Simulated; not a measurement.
# ThRu3B2 (ThB2Ru3-type): Hubbard U from linear response, part 4 of 4

Aim: compute U for the open shells of ThRu3B2 (ThB2Ru3-type) from the response of their occupations, under several protocols, and apply it.

DFT with U by linear response, scalar-relativistic, plane waves, PAW.

## (5) PBE, one shot, started from U = 0, 2×2×2 q-mesh, all-electron atomic projectors

Input file input.yaml:

```yaml
crystal:
  lattice:
    - [5.5355618425, 0.0, 0.0]
    - [-2.7677809212, 4.7939371798, 0.0]
    - [0.0, 0.0, 3.0616190397]
  atoms:
    - { symbol: Th, position: [0.0, 0.0, 0.0] }
    - { symbol: B, position: [0.3333333333, 0.6666666667, 0.0] }
    - { symbol: B, position: [0.6666666667, 0.3333333333, 0.0] }
    - { symbol: Ru, position: [0.5, 0.0, 0.5] }
    - { symbol: Ru, position: [0.5, 0.5, 0.5] }
    - { symbol: Ru, position: [0.0, 0.5, 0.5] }
basis:
  ecutwfc: 420
  ecutrho_ratio: 4
kpoints:
  mp_grid: { grid: [6, 6, 8] }
hamiltonian:
  xc: pbe
  hubbard:
    sites: [{ species: Th, l: f, u_eff: linear-response }]
    lr: { qmesh: [2, 2, 2] }
    projectors: all-electron-atomic
scf:
  occupations: { method: gaussian, width: 0.05 }
output:
  forces: true
  stress: true
  eigenvalues: true
  populations: true
  hubbard: { sites: [{ species: Th, l: f }] }
  dos: { projected: true, de: 0.02 }
  write_density: true
  write_potential: true
  elf: true
  volumetric_format: npy
```

Run with:

```console
dft run input.yaml --threads 8 --pin off --max-ram 12288MiB --backend cpu --events-out ev --progress --plain --runs-dir out
```

Output:

```text
Warning: output.stress: scf.convergence.dr2_threshold = 1e-7 eV (the SCF's general default) is looser than the 6e-10 eV advised for a printed stress (1e-10 eV for each atom of the cell: 6). What an SCF threshold leaves in a stress goes as its square root, and in the free energy as the threshold itself, and one threshold admits the most on a small cell: of the crystals measured, under no hybrid functional and no lock of the moments, on runs that ended without the residual-converged pass, on stresses that held no estimate of that error, the worst erred by over 100 MPa in a component at 1e-7 eV an atom and by under 5 at 1e-10. Set scf.convergence.dr2_threshold to 6e-10 eV or tighter. The threshold is an SCF's pass mark: one that does not reach it within its budget of iterations ends unconverged, or closes short of it on a stop that the run arms, and scf.convergence.dr2_threshold's page says what that costs each kind of run
Warning: RAYON_NUM_THREADS=8 ignored (pool sized by the plan → 8); use --threads N
Th: projections on atomic orbitals take those of the free atom [Xe 4f14 5d10] 5f0 6s2 6p6 6d2 7s2, of charge +0.00 (hamiltonian.pseudopotentials.projection_atoms); the dataset's partial waves leave at most 9.8e-5 of an orbital's norm unspanned inside its sphere
B: projections on atomic orbitals take those of the free atom [He] 2s2 2p1, of charge +0.00 (hamiltonian.pseudopotentials.projection_atoms); the dataset's partial waves leave at most 3.0e-9 of an orbital's norm unspanned inside its sphere
Ru: projections on atomic orbitals take those of the free atom [Ar 3d10] 4s2 4p6 4d7 5s1, of charge +0.00 (hamiltonian.pseudopotentials.projection_atoms); the dataset's partial waves leave at most 8.1e-6 of an orbital's norm unspanned inside its sphere
Engine: dft, aarch64-unknown-linux-gnu
Pseudopotentials: kind: paw
Pseudopotential: Th, paw, valence charge 12, recommended cutoff 420 eV (normal), Th.paw
Pseudopotential: B, paw, valence charge 3, recommended cutoff 420 eV (normal), B.paw
Pseudopotential: Ru, paw, valence charge 16, recommended cutoff 420 eV (normal), Ru.paw
Functional definition: PBE
  parameter kappa = 0.804
  parameter beta = 0.06672455060314922
  exchange = pbe_x(kappa = kappa, mu = beta*pi^2/3)
  correlation = pbe_c(beta = beta)
davidson cushion auto → off  (block headroom 7 ≥ Hubbard manifold empty extent 7; pin scf.eigensolver.cushion to override)
LR-U cycle 1: input U_eff = [0.000] eV
Crystal: 6 atoms, lattice volume = 81.247 Å³
Basis set: ecut = 420 eV, 1571 PW (Γ), exchange–correlation on 80×80×48 points (8 copies of the dense FFT grid, shifted against one another)
Bands: 40, of which v1, the nominal top of the filled ones, is band 33 counted from 1 (32 counted from 0)
Symmetry: 24 space group operations
Space group: P6/mmm (ITA 191), of the structure as read, at distance tolerance 4.3e-5 Å
k-points: 35 of 288
Non-local potential: Th, projectors of the file, l = 0: 3, l = 1: 2, l = 2: 2, l = 3: 3
Non-local potential: B, projectors of the file, l = 0: 2, l = 1: 2, l = 2: 1
Non-local potential: Ru, projectors of the file, l = 0: 3, l = 1: 2, l = 2: 2, l = 3: 1
PAW form: soft (Blöchl's): semilocal exchange-correlation on the pseudo side does not see the compensation charge
PAW one-centre angular grid: Th, 590 points (default); XC on 64 Gauss nodes
PAW one-centre angular grid: B, 110 points (default); XC on 64 Gauss nodes
PAW one-centre angular grid: Ru, 590 points (default); XC on 64 Gauss nodes
Initial density: superposition of atomic densities (chi_scale 0.1, normalization cell, long waves kept (reshape's long-wave potential 0.00 eV rms))
Initial wavefunctions: pseudopotential atomic-orbital guess
Functional: x = pbe(κ = 0.804, μ = 0.2195149727645171), c = pbe(β = 0.06672455060314922)
SCF iter   1: F=—  HF=-31198.343923 eV  |F-HF|=—  |Δ(HF+E_count)|=         —  Δρ=2.92e-1  dr2=1.62e2  ethr=1.00e-1  ⟨swp⟩=3.0  Hψ=3859  notcnv=0
preconditioner: auto → Kerker (q_TF=auto, 2.635 Å⁻¹)  [metal: Δε(μ)=0.038 eV  Ē_g=6.914 eV  σ=0.050 eV  W_gap=0.36  n_scr=32 (ndim 8)  ℏωp=26.1 eV  f_vac=0.000  D(μ)=4.33/eV (n_scr^D=44)]
SCF iter   2: F=—  HF=-31187.395540 eV  |F-HF|=—  |Δ(HF+E_count)|=    1.09e1  Δρ=1.15e-1  dr2=1.81e1  ethr=1.00e-1  ⟨swp⟩=5.9  Hψ=4346  notcnv=0
SCF iter   3: F=—  HF=-31185.150066 eV  |F-HF|=—  |Δ(HF+E_count)|=    2.25e0  Δρ=5.37e-2  dr2=4.37e0  ethr=2.74e-2  ⟨swp⟩=2.7  Hψ=2845  notcnv=0  defer=18
iter 4 solved again at ethr=4.20e-4 eV; its pass at ethr=6.63e-3 eV (dr2=2.77e-1 eV) is discarded
SCF iter   4: F=—  HF=-31184.655992 eV  |F-HF|=—  |Δ(HF+E_count)|=   4.94e-1  Δρ=1.63e-2  dr2=2.70e-1  ethr=4.20e-4  ⟨swp⟩=4.2  Hψ=6745  notcnv=0  defer=3
SCF iter   5: F=—  HF=-31184.585893 eV  |F-HF|=—  |Δ(HF+E_count)|=   7.01e-2  Δρ=2.96e-3  dr2=1.32e-2  ethr=4.10e-4  ⟨swp⟩=6.3  Hψ=3893  notcnv=0  defer=9
SCF iter   6: F=—  HF=-31184.587387 eV  |F-HF|=—  |Δ(HF+E_count)|=   1.49e-3  Δρ=2.50e-3  dr2=1.28e-2  ethr=2.00e-5  ⟨swp⟩=5.5  Hψ=4005  notcnv=0  defer=4
SCF iter   7: F=—  HF=-31184.586264 eV  |F-HF|=—  |Δ(HF+E_count)|=   1.12e-3  Δρ=1.09e-3  dr2=1.78e-3  ethr=1.95e-5  ⟨swp⟩=3.0  Hψ=2679  notcnv=0  defer=5
SCF iter   8: F=—  HF=-31184.586157 eV  |F-HF|=—  |Δ(HF+E_count)|=   1.07e-4  Δρ=4.36e-4  dr2=2.25e-4  ethr=2.70e-6  ⟨swp⟩=4.8  Hψ=3617  notcnv=0  defer=3
SCF iter   9: F=—  HF=-31184.586106 eV  |F-HF|=—  |Δ(HF+E_count)|=   5.16e-5  Δρ=1.33e-4  dr2=3.01e-5  ethr=3.41e-7  ⟨swp⟩=4.1  Hψ=2896  notcnv=0  defer=1
[... 7 lines left out ...]
SCF 1 converged in 16 iterations: F = -31184.586106 eV  dr2 = 7.55e-12
LR-U reference ψ shed before the perturbed-orbit SCFs — 0.03 GiB of wavefunction and exchange-operator storage released
NSCF: frozen V_eff on 35 k-points
NSCF: frozen V_eff on 130 k-points
DFPT response loops at q = (0, -0.5, 0) (fractional): preconditioner auto → Kerker (q_TF=auto, 2.635 Å⁻¹) (partly filled bands, converged f_vac=0.000); β = 1.00, the filter's whole step (`scf.mixing.beta` (0.50) is not read by the response loops under this deck's `scf.mixing.preconditioner`; to damp them name `kerker` or `kerker_dos`, under which they read `scf.mixing.beta`, and type it under 1.00, their step now; both keys bind the ground state too); Broyden in place of MSR1
NSCF: frozen V_eff on 130 k-points
DFPT response loops at q = (0, -0.5, -0.5) (fractional): mixed as the last ones told, above
NSCF: frozen V_eff on 35 k-points
DFPT response loops at q = (0, 0, 0) (fractional): mixed as the last ones told, above
NSCF: frozen V_eff on 70 k-points
DFPT response loops at q = (0, 0, -0.5) (fractional): mixed as the last ones told, above
LR-U cycle 1: largest |computed − input| of the U and V asked for = 1.2181 eV
LR-U result after 1 cycle(s), on the 2×2×2 q mesh at shift [0, 0, 0]:
  orbit [0]: n₀ = 1.2028, χ₀ = -0.4471 eV⁻¹, χ = -0.2900 eV⁻¹, U = 1.218 eV (written back: yes)
  q = [0.0000, 0.0000, 0.0000], weight 0.1250: sites [0] shifted on 35 pairs of k-points with 40 bands, 6 passes, the loops' stops and last bands leave some 2.4e-4 eV⁻¹ in χ
  q = [0.0000, 0.0000, -0.5000], weight 0.1250: sites [0] shifted on 35 pairs of k-points with 40 bands, 5 passes, the loops' stops and last bands leave some 1.8e-4 eV⁻¹ in χ
  q = [0.0000, -0.5000, 0.0000], weight 0.3750: sites [0] shifted on 65 pairs of k-points with 40 bands, 6 passes, the loops' stops and last bands leave some 2.8e-4 eV⁻¹ in χ
  q = [0.0000, -0.5000, -0.5000], weight 0.3750: sites [0] shifted on 65 pairs of k-points with 40 bands, 5 passes, the loops' stops and last bands leave some 1.9e-4 eV⁻¹ in χ
[... 1 line left out ...]
preconditioner: auto → Kerker (q_TF=auto, 2.635 Å⁻¹)  [metal: Δε(μ)=0.011 eV  Ē_g=7.182 eV  σ=0.050 eV  W_gap=0.12  n_scr=32 (ndim 8)  ℏωp=26.1 eV  f_vac=0.000  D(μ)=5.00/eV (n_scr^D=56)]
SCF iter   2: F=—  HF=-31185.390153 eV  |F-HF|=—  |Δ(HF+E_count)|=    1.08e1  Δρ=9.26e-2  dr2=1.08e1  ethr=3.10e-3  ⟨swp⟩=4.3  Hψ=3868  notcnv=0  defer=62
SCF iter   3: F=—  HF=-31184.209632 eV  |F-HF|=—  |Δ(HF+E_count)|=    1.18e0  Δρ=3.81e-2  dr2=1.66e0  ethr=3.10e-3  ⟨swp⟩=3.1  Hψ=2676  notcnv=0  defer=67
SCF iter   4: F=—  HF=-31183.981139 eV  |F-HF|=—  |Δ(HF+E_count)|=   2.28e-1  Δρ=9.36e-3  dr2=1.12e-1  ethr=2.52e-3  ⟨swp⟩=3.6  Hψ=2937  notcnv=0  defer=57
SCF iter   5: F=—  HF=-31183.965189 eV  |F-HF|=—  |Δ(HF+E_count)|=   1.60e-2  Δρ=5.40e-3  dr2=7.34e-2  ethr=1.69e-4  ⟨swp⟩=2.5  Hψ=1778  notcnv=0  defer=62
SCF iter   6: F=—  HF=-31183.957696 eV  |F-HF|=—  |Δ(HF+E_count)|=   7.49e-3  Δρ=2.09e-3  dr2=1.19e-2  ethr=1.11e-4  ⟨swp⟩=2.0  Hψ=1636  notcnv=0  defer=62
SCF iter   7: F=—  HF=-31183.956272 eV  |F-HF|=—  |Δ(HF+E_count)|=   1.42e-3  Δρ=7.66e-4  dr2=1.58e-3  ethr=1.80e-5  ⟨swp⟩=1.5  Hψ=1488  notcnv=0  defer=62
SCF iter   8: F=—  HF=-31183.956060 eV  |F-HF|=—  |Δ(HF+E_count)|=   2.12e-4  Δρ=2.39e-4  dr2=1.55e-4  ethr=2.39e-6  ⟨swp⟩=2.0  Hψ=1495  notcnv=0  defer=61
SCF iter   9: F=—  HF=-31183.956038 eV  |F-HF|=—  |Δ(HF+E_count)|=   2.14e-5  Δρ=6.70e-5  dr2=1.23e-5  ethr=2.34e-7  ⟨swp⟩=2.0  Hψ=1563  notcnv=0  defer=61
SCF iter  10: F=—  HF=-31183.956035 eV  |F-HF|=—  |Δ(HF+E_count)|=   3.13e-6  Δρ=9.65e-6  dr2=1.81e-7  ethr=1.87e-8  ⟨swp⟩=2.0  Hψ=2115  notcnv=0  defer=61
SCF iter  11: F=-31183.956035 eV  HF=-31183.956035 eV  |F-HF|=2.03e-9  |Δ(HF+E_count)|=   2.58e-8  Δρ=1.38e-6  dr2=2.44e-9  ethr=1.52e-10  ⟨swp⟩=15.1  Hψ=10491  notcnv=0
SCF 2 converged in 11 iterations: F = -31183.956035 eV  dr2 = 2.44e-9
SCF converged after 11 iterations
Free energy (F): -31183.956035 eV
Harris-Foulkes:  -31183.956035 eV  (|F-HF|=2.03e-9)
Internal energy: -31183.948093 eV  (E = F + TS)
E sigma→0 (E₀):  -31183.952064 eV
Entropy (-TS):   -0.007943 eV (-1.324 meV/atom)
Fermi energy:    19.457918 eV
--- Per-component energies (eV) ---
  E_band       = -197.999390
  E_kinetic    = 1870.938975
  E_local      = -5199.587851  (includes V_loc(G=0)·N_el)
  E_nonlocal   = 1212.682950
  E_hartree    = 1805.694315
  E_xc         = -1028.029991
  E_vxc        = -975.983572  (∫ρ·V_xc dr)
  E_hubbard    = 0.592378  (on-site DFT+U / exact-exchange correction)
  E_vhub       = 0.541357  (the Hubbard potential's part of the band-sum identity)
  E_paw        = -22588.857647  (= ΣΔE_a)
  E_vpaw       = -717.983016  (= ΣTr[D̂ρ^β])
  E_aug_tail   = -0.000550  (compensation charges beyond the density's cutoff)
  E_ewald      = -7257.380671
  E_smearing   = -0.007943  (= −TS)
  E_closure    = -0.000000  (closes the sum)
  Σ components = -31183.956035   (vs F -31183.956035, Δ=0.00e0)
--- Forces (eV/Å), atoms counted from 1 ---
  atom   1  Th    -0.00000000     0.00000000    -0.00000000
  atom   2  B     -0.00000000     0.00000000    -0.00000000
  atom   3  B      0.00000000    -0.00000000     0.00000000
  atom   4  Ru    -0.00000000     0.00000000     0.00000000
  atom   5  Ru     0.00000000     0.00000000     0.00000000
  atom   6  Ru     0.00000000     0.00000000     0.00000000
  max |Σ_I F_I| component: 9.25e-18 eV/Å
--- Stress (GPa, compression-positive) ---
        3.766085       0.000000      -0.000000
        0.000000       3.766085      -0.000000
       -0.000000      -0.000000       3.144317
  P = ⅓ Tr σ = 3.5588 GPa (35.588 kbar)
--- Band table (eV; the first three rows and the last of 35) ---
  k-point 0: bands = ["-52.8038", "-52.7403", "-52.7403", "-23.3140", "-22.8887", "-22.8887", "-22.8290", "-22.7576", "-22.7576", "-22.5625", "-22.5625", "-22.4374", "-19.6433", "2.2964", "2.2964", "4.2107", "9.3834", "13.4949", "13.4949", "13.7541", "14.6925", "14.7751", "15.1539", "16.1394", "16.1394", "17.7674", "17.7674", "18.5156", "18.5156", "19.5575", "19.5575", "19.7313", "19.7313", "19.7838", "19.7932", "21.3798", "21.4073", "21.5418", "21.5418", "22.7176"]
  k-point 1: bands = ["-52.8016", "-52.7381", "-52.7381", "-23.3113", "-22.8857", "-22.8857", "-22.8554", "-22.7814", "-22.7814", "-22.5604", "-22.5604", "-22.4358", "-19.5811", "2.3637", "2.3637", "3.4407", "9.6566", "12.8820", "13.8038", "13.8038", "14.7744", "15.6486", "15.7074", "16.2897", "16.2897", "17.0359", "17.0359", "18.5767", "18.5767", "19.0486", "19.0486", "19.5013", "20.3832", "20.5788", "20.5788", "21.1256", "21.4158", "21.6342", "21.6342", "22.5709"]
  k-point 2: bands = ["-52.7961", "-52.7327", "-52.7327", "-23.3047", "-22.9186", "-22.8786", "-22.8786", "-22.8384", "-22.8384", "-22.5552", "-22.5552", "-22.4320", "-19.4304", "1.9341", "2.5346", "2.5346", "10.4111", "11.9039", "14.5245", "14.6219", "14.6219", "16.0338", "16.0338", "16.5797", "16.7089", "16.7089", "16.8403", "18.5092", "18.5092", "18.7290", "18.7290", "18.9476", "19.9886", "19.9886", "20.6036", "21.4366", "21.7514", "22.0458", "22.0458", "22.7942"]
  k-point 34: bands = ["-52.7594", "-52.7594", "-52.7283", "-23.0509", "-23.0509", "-22.9599", "-22.9599", "-22.9176", "-22.7831", "-22.6355", "-22.5199", "-22.5199", "-19.2200", "0.3235", "2.8428", "2.8428", "11.9273", "11.9273", "14.3281", "14.3281", "14.7789", "15.6647", "15.6647", "15.9802", "16.2893", "16.2893", "16.8343", "18.6331", "18.6331", "18.7415", "18.7415", "18.9839", "20.1483", "20.2172", "20.5098", "20.5098", "21.5539", "22.1533", "22.1533", "22.9550"]
Occupation matrices written to <dir>
--- Löwdin populations: 6 sites ---
  site symbol       q [e]
     0     Th     11.7968
     1      B      3.5449
     2      B      3.5449
     3     Ru     15.6482
     4     Ru     15.6482
     5     Ru     15.6482
  spilling = 0.002559 (of n_electrons = 66.000000)
--- Occupation matrices: 1 shell (run DFT+U table (all-electron-atomic); ε = 3.98e-4) ---
  Th0 f_5F: site group D6h (6/mmm)
  Th0 f_5F -      Tr n = 0.5265  λ = 0.058 0.069 0.073 0.073 0.084 0.085 0.085  [y(3x2-y2) 1.00 B2u(1.00) | z3 1.00 A2u(1.00) | 2× xz2 0.50 E1u(1.00) | x(x2-3y2) 1.00 B1u(1.00) | 2× z(x2-y2) 0.50 E2u(1.00)]
  Tr n, λ and their labels are of the run-group-symmetrised matrices; stabiliser: 48 of 48 elements of G0×{1,Θ} (closed), max defect 6.2e-16 at τ = 8.4e-5
```

Run time: 21 s. Hardware: 8 threads of Arm Neoverse V2, shared host; peak memory 0.91 GiB.

In short: volume 13.541 Å³/atom, pressure 3.56 GPa, a metal on this mesh.

U = χ0⁻¹ − χ⁻¹ is taken from the full response matrices; their on-site elements and the result:

| shell on atoms | occupation in the state that responds | χ0 (1/eV) | χ (1/eV) | U (eV) |
| --- | --- | --- | --- | --- |
| Th 1 | 1.20 | -0.447 | -0.29 | 1.22 |

States per cell in windows of 1 eV (zero at the Fermi level), total and by projection:

| from | to | total | Ru 4d | B 2p | Th 6d | Th 5f |
| --- | --- | --- | --- | --- | --- | --- |
| -7 | -6 | 0.32 | 0.10 | 0.04 | 0.02 | 0.00 |
| -6 | -5 | 1.30 | 0.58 | 0.41 | 0.08 | 0.01 |
| -5 | -4 | 4.50 | 2.56 | 1.24 | 0.23 | 0.03 |
| -4 | -3 | 6.09 | 3.95 | 1.10 | 0.53 | 0.07 |
| -3 | -2 | 5.38 | 3.57 | 0.89 | 0.46 | 0.07 |
| -2 | -1 | 5.57 | 4.13 | 0.34 | 0.61 | 0.14 |
| -1 | 0 | 6.61 | 5.19 | 0.42 | 0.45 | 0.25 |
| 0 | 1 | 2.74 | 1.41 | 0.29 | 0.61 | 0.22 |
| 1 | 2 | 2.56 | 1.31 | 0.28 | 0.35 | 0.42 |

Below -7 eV the file holds 3.8 more states, down to its end at -10 eV.

## (6) Results

The summary covers parts 1 to 4.

| protocol | U (eV) | gap with that U (eV) | pressure (GPa) | wall time | CPU time |
| --- | --- | --- | --- | --- | --- |
| PBE, one shot, started from U = 0, 2×2×2 q-mesh, all-electron orthogonalised atomic projectors | 1.89 on Th | metal | 3.4 | 21 s | 2.5 min |
| PBE, self-consistent, started from U = 0, 2×2×2 q-mesh, all-electron orthogonalised atomic projectors | 1.94 on Th | metal | 3.4 | 55 s | 6.8 min |
| r²SCAN, self-consistent, started from U = 0, 2×2×2 q-mesh, all-electron orthogonalised atomic projectors | 1.64 on Th | metal | 0.6 | 2.8 min | 21 min |
| PBE, one shot, started from U = 0, 2×2×2 q-mesh, all-electron atomic projectors | 1.22 on Th | metal | 3.6 | 21 s | 2.5 min |

U on the Th atoms ranges from 1.2 to 1.9 eV over these protocols: it depends on the protocol, as the rows show. The base state had no gap (PBE); with the computed U the gap is zero in every run. Spin–orbit coupling is left out, though the cell holds Th; in elements this heavy it can shift levels and gaps by tenths of an eV.
